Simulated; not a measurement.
# C₂F₄O: single points with varied inputs, part 2 of 2

Gaussian basis; the settings change from run to run.

## 7. B3LYP/def2-SVP

Set apart from the defaults: atoms shaken by 0.08 Å, the search for lower states set to light.

File in.yaml:

```yaml
crystal:
  periodic: [false, false, false]
  atoms:
    - {symbol: F, position_ang: [-0.244161, -1.197419, 1.481755]}
    - {symbol: C, position_ang: [-0.219460, -0.679075, 0.072445]}
    - {symbol: F, position_ang: [-0.696313, -1.594204, -0.754311]}
    - {symbol: O, position_ang: [1.129496, -0.210065, -0.143689]}
    - {symbol: C, position_ang: [0.136163, 0.702797, -0.180066]}
    - {symbol: F, position_ang: [0.029804, 1.527189, 0.762259]}
    - {symbol: F, position_ang: [-0.299788, 1.213149, -1.324007]}
basis:
  gaussian: {orbitals: def2-SVP}
hamiltonian: {xc: {name: B3LYP}}
scf: {lower_state_search: light}
output: {forces: true}
```

The run is started by

```sh
$ dft run in.yaml --threads 4 --pin off --events-out ev --progress --plain --max-ram 10444MiB
```

Output:

```text
Functional definition: B3LYP
  name "B3LYP"
  cite "Stephens, Devlin, Chabalowski & Frisch, J. Phys. Chem. 98, 11623 (1994) doi:10.1021/j100096a001"
  cite "Becke, Phys. Rev. A 38, 3098 (1988) doi:10.1103/PhysRevA.38.3098"
  cite "Lee, Yang & Parr, Phys. Rev. B 37, 785 (1988) doi:10.1103/PhysRevB.37.785"
  cite "Vosko, Wilk & Nusair, Can. J. Phys. 58, 1200 (1980) doi:10.1139/p80-159"
  parameter a0 = 0.2
  parameter ax = 0.72
  parameter ac = 0.81
  exchange = (1 - a0 - ax)*slater_x + ax*b88_x + a0*exact_x
  correlation = (1 - ac)*vwn_rpa_c + ac*lyp_c
938 factors; integrals over basis functions are off by at most 1.3e-3 eV
mean field evaluation 1: about -14970.1460 eV, gradient 5.2e1 eV
mean field evaluation 2: about -14962.6784 eV, gradient 8.5e1 eV
mean field evaluation 4: about -14974.1225 eV, gradient 3.6e0 eV
mean field evaluation 8: about -14974.3850 eV, gradient 5.8e-1 eV
mean field evaluation 16: about -14974.3855 eV, gradient 5.0e-5 eV
mean field -14974.38553413 eV, -550.2985183762 hartree, gradient 5.1e-5 eV, S^2 0.000000; 0 other end points of the search recorded, 0 dependent functions left out
the calculation of the forces begins
reference -14974.38565996 eV, -550.2985230002 hartree; 28, 28 occupied and 70, 70 virtual orbitals, 938 factors
Total energy: -14974.38565996 eV, -550.2985230002 hartree
Atom 0 at    -0.244161    -1.197419     1.481755 Å, force    -0.616239     1.406288    -3.885411 eV/Å
Atom 1 at    -0.219460    -0.679075     0.072445 Å, force     1.848335    -2.874918     3.653913 eV/Å
Atom 2 at    -0.696313    -1.594204    -0.754311 Å, force     0.251855     0.832169     0.648094 eV/Å
Atom 3 at     1.129496    -0.210065    -0.143689 Å, force     0.085461    -0.601165    -0.880143 eV/Å
Atom 4 at     0.136163     0.702797    -0.180066 Å, force    -2.695091    -2.219551    -1.230207 eV/Å
Atom 5 at     0.029804     1.527189     0.762259 Å, force     0.372932     2.917076     2.322102 eV/Å
Atom 6 at    -0.299788     1.213149    -1.324007 Å, force     0.752747     0.540102    -0.628347 eV/Å
Dipole moment:    -0.093856     0.176516    -0.142909 e Å
```

Wall time 0.7 s (4 threads of Intel Xeon 6975P-C, shared host).

Largest force 5.003 eV/Å, dipole 1.18 D.

## 8. HSE06/def2-TZVP

This run has charge -1, multiplicity 2, D3(BJ) dispersion.

File in.yaml:

```yaml
crystal:
  periodic: [false, false, false]
  atoms:
    - {symbol: F, position_ang: [-0.308058, -1.170472, 1.357953]}
    - {symbol: C, position_ang: [-0.119923, -0.707212, 0.138730]}
    - {symbol: F, position_ang: [-0.611672, -1.552368, -0.744673]}
    - {symbol: O, position_ang: [1.144563, -0.197788, -0.136382]}
    - {symbol: C, position_ang: [0.080193, 0.697284, -0.145254]}
    - {symbol: F, position_ang: [0.089851, 1.622257, 0.793280]}
    - {symbol: F, position_ang: [-0.213754, 1.240398, -1.309353]}
basis:
  gaussian: {orbitals: def2-TZVP}
total_charge: -1
magnetization: {spin_polarized: true, initial_magnetization: 1}
hamiltonian: {xc: {name: HSE06}, dispersion: d3bj}
output: {forces: true}
```

The command is unchanged.

Output:

```text
Functional definition: HSE06
  name "HSE06"
  cite "Heyd, Scuseria & Ernzerhof, J. Chem. Phys. 118, 8207 (2003) doi:10.1063/1.1564060"
  cite "Krukau, Vydrov, Izmaylov & Scuseria, J. Chem. Phys. 125, 224106 (2006) doi:10.1063/1.2404663"
  cite "Heyd & Scuseria, J. Chem. Phys. 120, 7274 (2004) doi:10.1063/1.1668634"
  cite "Ernzerhof & Perdew, J. Chem. Phys. 109, 3313 (1998) doi:10.1063/1.476928"
  cite "Perdew, Burke & Ernzerhof, Phys. Rev. Lett. 77, 3865 (1996) doi:10.1103/PhysRevLett.77.3865"
  parent pbe
  parameter a = 0.25
  parameter omega = 0.11/bohr
  # The whole range is PBE's own exchange, as in plane waves. The composition of these papers is wPBEh.
  exchange = pbe_x - a*pbe_x_sr(omega) + a*exact_x_sr(omega)
  correlation = pbe_c
1135 factors; their error is unknown
77 factors; integrals over basis functions are off by at most 2.1e-7 eV
mean field evaluation 1: about -14972.9775 eV, gradient 2.3e1 eV
mean field evaluation 2: about -14968.7986 eV, gradient 4.2e1 eV
mean field evaluation 4: about -14974.6879 eV, gradient 2.4e0 eV
mean field evaluation 8: about -14974.7083 eV, gradient 1.2e-1 eV
mean field evaluation 16: about -14974.7532 eV, gradient 1.5e-3 eV
mean field -14974.75321745 eV, -550.3120304890 hartree, gradient 6.7e-5 eV, S^2 0.750953; 0 other end points of the search recorded, 0 dependent functions left out
the calculation of the forces begins
reference -14974.75325108 eV, -550.3120317250 hartree; 29, 28 occupied and 188, 189 virtual orbitals, 1135 factors
Total energy: -14974.81316424 eV, -550.3142334931 hartree
Atom 0 at    -0.308058    -1.170472     1.357953 Å, force    -0.401431     0.017024     1.543599 eV/Å
Atom 1 at    -0.119923    -0.707212     0.138730 Å, force     0.887536     0.177863    -0.160358 eV/Å
Atom 2 at    -0.611672    -1.552368    -0.744673 Å, force    -0.809448    -0.496187    -1.281827 eV/Å
Atom 3 at     1.144563    -0.197788    -0.136382 Å, force     0.547900    -0.090731    -0.062640 eV/Å
Atom 4 at     0.080193     0.697284    -0.145254 Å, force     0.797110    -0.456793    -0.032034 eV/Å
Atom 5 at     0.089851     1.622257     0.793280 Å, force    -0.306833     0.680959     1.409355 eV/Å
Atom 6 at    -0.213754     1.240398    -1.309353 Å, force    -0.714833     0.167866    -1.416094 eV/Å
Dipole moment:     0.148004    -0.024508    -0.016914 e Å
```

Wall time 3.8 s (4 threads of Intel Xeon 6975P-C, shared host); peak memory 0.72 GiB.

Largest force 1.595 eV/Å, ⟨S²⟩ 0.751.

## 9. wB97M-V/ANO-RCC-VTZP

This run has multiplicity 3, a grid of angular degree 11, relativity set to scalar, high accuracy.

Changes to in.yaml since step 8:

```diff
@@ -11,6 +11,5 @@
 basis:
-  gaussian: {orbitals: def2-TZVP}
-total_charge: -1
-magnetization: {spin_polarized: true, initial_magnetization: 1}
-hamiltonian: {xc: {name: HSE06}, dispersion: d3bj}
-output: {forces: true}
+  gaussian: {orbitals: ANO-RCC-VTZP, final_grid: {core_spheres: 5, valence_spheres: 4, degree: 11}}
+magnetization: {spin_polarized: true, initial_magnetization: 2}
+hamiltonian: {xc: {name: wB97M-V}, pseudopotentials: {relativity: scalar}}
+accuracy: high
```

The command is unchanged.

Output:

```text
Functional definition: wB97M-V
  name "wB97M-V"
  cite "Mardirossian & Head-Gordon, J. Chem. Phys. 144, 214110 (2016) doi:10.1063/1.4952647"
  cite "Becke, J. Chem. Phys. 107, 8554 (1997) doi:10.1063/1.475007"
  cite "Vydrov & Van Voorhis, J. Chem. Phys. 133, 244103 (2010) doi:10.1063/1.3521275"
  # Of w^i u^j: cxij and so on, Table III.
  parameter omega = 0.3/bohr
  parameter cx = 0.15
  parameter cx01 = 1.007
  parameter cx10 = 0.259
  parameter css00 = 0.443
  parameter css04 = -1.437
  parameter css10 = -4.535
  parameter css20 = -3.390
  parameter css43 = 4.278
  parameter cos00 = 1.000
  parameter cos10 = 1.358
  parameter cos20 = 2.924
  parameter cos21 = -8.812
  parameter cos60 = -1.390
  parameter cos61 = 9.142
  parameter b = 6.0
  parameter c = 0.01
  gx(w, u) = 1 - cx + cx01*u + cx10*w
  gss(w, u) = css00 + css04*u^4 + css10*w + css20*w^2 + css43*w^4*u^3
  gos(w, u) = cos00 + cos10*w + (cos20 + cos21*u)*w^2 + (cos60 + cos61*u)*w^6
  exchange = spin_sum(e_x_unif_sr(omega)*gx(b97_w, b97_u_x)) + cx*exact_x_sr(omega) + exact_x_lr(omega)
  correlation = spin_sum(e_c_pw_mod_same_spin*gss(b97_w, b97_u_same))
      + integral(e_c_pw_mod_opposite_spin*gos(b97_w_opposite, b97_u_opposite)) + vv10(b, c)
4137 factors; integrals over basis functions are off by at most 3.2e-9 eV
470 factors; integrals over basis functions are off by at most 1.9e-9 eV
mean field evaluation 1: about -14988.3538 eV, gradient 3.6e1 eV
mean field evaluation 2: about -14987.4349 eV, gradient 4.3e1 eV
mean field evaluation 4: about -14992.4096 eV, gradient 1.1e0 eV
mean field evaluation 8: about -14992.6602 eV, gradient 7.3e-2 eV
mean field evaluation 16: about -14992.6603 eV, gradient 7.2e-4 eV
mean field evaluation 32: about -14992.6603 eV, gradient 5.5e-5 eV
mean field evaluation 64: about -14992.6989 eV, gradient 2.0e-1 eV
mean field evaluation 96: about -14992.6576 eV, gradient 1.9e-1 eV
mean field -14992.69933928 eV, -550.9715383020 hartree, gradient 5.1e-8 eV, S^2 2.003572; 8 other end points of the search recorded, 0 dependent functions left out
reference -14992.69934508 eV, -550.9715385152 hartree; 29, 27 occupied and 181, 183 virtual orbitals, 4137 factors
Total energy: -14992.69934508 eV, -550.9715385152 hartree
Relativity: scalar
```

Wall time 2.2 min (4 threads of Intel Xeon 6975P-C, shared host); peak memory 2.1 GiB.

⟨S²⟩ 2.004.

## 10. RPA/def2-TZVPP

Options: density fitting with cc-pVTZ-jkfit.

Changes to in.yaml since step 9:

```diff
@@ -11,5 +11,4 @@
 basis:
-  gaussian: {orbitals: ANO-RCC-VTZP, final_grid: {core_spheres: 5, valence_spheres: 4, degree: 11}}
-magnetization: {spin_polarized: true, initial_magnetization: 2}
-hamiltonian: {xc: {name: wB97M-V}, pseudopotentials: {relativity: scalar}}
-accuracy: high
+  gaussian: {orbitals: def2-TZVPP, fitting: {mean_field: cc-pVTZ-jkfit}}
+hamiltonian: {xc: {name: PBE0}}
+correlation: {method: rpa}
```

Launched as before.

Output:

```text
Functional definition: PBE0
  name "PBE0"
  cite "Adamo & Barone, J. Chem. Phys. 110, 6158 (1999) doi:10.1063/1.478522"
  cite "Perdew, Burke & Ernzerhof, Phys. Rev. Lett. 77, 3865 (1996) doi:10.1103/PhysRevLett.77.3865"
  parent pbe
  parameter a = 0.25
  parameter kappa = 0.804
  parameter beta = 0.06672455060314922
  exchange = (1 - a)*pbe_x(kappa = kappa, mu = beta*pi^2/3) + a*exact_x
  correlation = pbe_c(beta = beta)
553 factors; integrals over basis functions are off by at most 8.3e-1 eV
mean field evaluation 1: about -14975.6851 eV, gradient 5.0e1 eV
mean field evaluation 2: about -14975.6859 eV, gradient 5.0e1 eV
mean field evaluation 4: about -14978.8293 eV, gradient 9.6e0 eV
mean field evaluation 8: about -14978.9772 eV, gradient 1.3e-2 eV
mean field evaluation 16: about -14978.9771 eV, gradient 1.5e-6 eV
mean field -14978.97713948 eV, -550.4672567603 hartree, gradient 1.2e-6 eV, S^2 0.000000; 0 other end points of the search recorded, 0 dependent functions left out
7 core orbitals not correlated: weight in the atoms' cores, before any rotation towards them, 1.000 or more for the frozen orbitals, at most 0.000 for the correlated occupied ones
reference -14925.35241306 eV, -548.4965844127 hartree; 21, 21 occupied and 189, 189 virtual orbitals, 553 factors
Total energy: -14982.14883762 eV, -550.5838145172 hartree
```

Run time: 1.4 s. Hardware: 4 threads of Intel Xeon 6975P-C, shared host.

## 11. All runs side by side

```tsv
level	charge	multiplicity	geometry	functions	energy (eV)	time
wB97M-V/cc-pVDZ	0	3	relaxed	98	-14974.406	2.7 s
LC-wPBE/def2-SVPD	0	1	relaxed, point charge	155	-14968.566	1.2 s
HSE06/def2-TZVPD	0	1	shaken	274	-14978.282	2.3 s
revPBE/cc-pVTZ	0	3	shaken	210	-14977.228	11 s
B2GP-PLYP/6-31G	0	1	relaxed	63	-14962.184	0.8 s
B3LYP/def2-SVP	0	1	shaken	98	-14974.386	0.7 s
HSE06/def2-TZVP	-1	2	relaxed	217	-14974.813	3.8 s
wB97M-V/ANO-RCC-VTZP	0	3	relaxed	210	-14992.699	2.2 min
RPA/def2-TZVPP	0	1	relaxed	217	-14982.149	1.4 s
```

## 12. Outcome

What follows sums up all 2 parts.

| quantity | value |
| --- | --- |
| runs | 9 |
| quickest | B3LYP/def2-SVP, 0.7 s |
| slowest | wB97M-V/ANO-RCC-VTZP, 2.2 min |
| spread of total energies, same state and geometry | 20.0 eV |

Run time spans a factor of 186, from B3LYP/def2-SVP to wB97M-V/ANO-RCC-VTZP. The jobs differ in tasks and options as well as level. Total energies at one charge and spin differ by 20 eV between levels, so only differences within one level mean anything.
